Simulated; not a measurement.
# GaB4: a trial structure relaxed

The task: take a trial cell of GaB4 to zero force and stress.

Computed with an electronic-structure code (DFT PBE, scalar-relativistic, plane waves, PAW, unless a step's input says otherwise).

1 further run of the same task is left out (it didn't finish).

**1. The structure to begin with**

Symmetry: P-1, No. 2, triclinic system. The conventional cell has a = 3.002 Å, b = 3.671 Å, c = 4.727 Å, α = 75.12°, β = 71.57°, γ = 89.90°. Around Ga (site symmetry -1) lie 6 B at 2.08 to 2.13 Å. B (site symmetry 1) has 4 B at 2.09 to 2.21 Å and 2 Ga at 2.10 to 2.13 Å as nearest neighbours. Around B (site symmetry 1) lie 1 Ga at 2.08 Å and 4 B at 2.09 to 2.13 Å.

As a file:

```xyz
5
Lattice="3.0019 0.0000 0.0000 0.0063 3.6712 0.0000 1.4943 1.2114 4.3183" Properties=species:S:1:pos:R:3 pbc="T T T"
Ga    2.2481    0.6057    2.1591
B     3.7301    3.0871    3.0576
B     2.2082    1.8353    3.8386
B     2.2943    3.0473    0.4797
B     0.7724    1.7954    1.2607
```

A structure generator made this guess: 5-, 6-connected net, elements by coordination (P-1, No. 2). The dimensions are guesses.

**2. The guess as it stands, on a coarse mesh**

Contents of input.yaml:

```yaml
crystal:
  lattice:
    - [3.00185641, 0.0, 0.0]
    - [0.0063192, 3.67118576, 0.0]
    - [1.49430056, 1.21135692, 4.3182853]
  atoms:
    - { symbol: Ga, position: [0.5, 0.0, 0.5] }
    - { symbol: B, position: [0.88885403, 0.60727602, 0.708058] }
    - { symbol: B, position: [0.29268199, 0.206604, 0.88891202] }
    - { symbol: B, position: [0.70731801, 0.793396, 0.11108798] }
    - { symbol: B, position: [0.11114597, 0.39272398, 0.291942] }
basis:
  ecutwfc: 420
kpoints:
  mp_grid: { grid: [6, 6, 4] }
hamiltonian:
  xc: pbe
scf:
  occupations: { method: gaussian, width: 0.1 }
  lower_state_search: "off"
output:
  forces: true
  stress: true
  eigenvalues: true
```

The run is started by

```console
dft run input.yaml --threads 1 --pin off --max-ram 2560MiB --backend cpu --events-out ev --progress --plain --runs-dir out
```

The program printed, cut to the lines that bear on the results:

```text
[...]
SCF converged after 6 iterations
Free energy (F): -4399.530690 eV
[...]
E sigma→0 (E₀):  -4399.526012 eV
Entropy (-TS):   -0.009357 eV (-1.871 meV/atom)
Fermi energy:    9.400392 eV
[...]
--- Forces (eV/Å), atoms counted from 1 ---
  atom   1  Ga     0.00000000     0.00000000     0.00000000
  atom   2  B      0.11433256    -2.61470684     2.11865855
  atom   3  B     -0.20998184     1.71538542     2.13953780
  atom   4  B      0.20998184    -1.71538542    -2.13953780
  atom   5  B     -0.11433256     2.61470684    -2.11865855
[...]
--- Stress (GPa, compression-positive) ---
      -10.185343      -2.989121       0.438653
       -2.989121      -5.317412       2.369873
        0.438653       2.369873      -5.763616
  P = ⅓ Tr σ = -7.0888 GPa (-70.888 kbar)
--- Band table (eV; the first three rows and the last of 76) ---
  k-point 0: bands = ["-5.4083", "-5.2047", "-5.1950", "-5.1473", "-5.0408", "-4.1948", "2.6403", "2.9964", "5.8453", "5.9899", "8.2350", "8.3509", "9.4774", "9.8640", "12.9819", "12.9861", "16.1863", "17.4414"]
[...]
```

It took 3.6 s on 1 thread of Arm Neoverse V2, shared host; peak memory 0.33 GiB.

Read-out: pressure -7.1 GPa, largest force 3.37 eV/Å, gap on this mesh none (metal). A guess like this is first relaxed loosely on the coarse mesh.

[end of part 1 of 3]
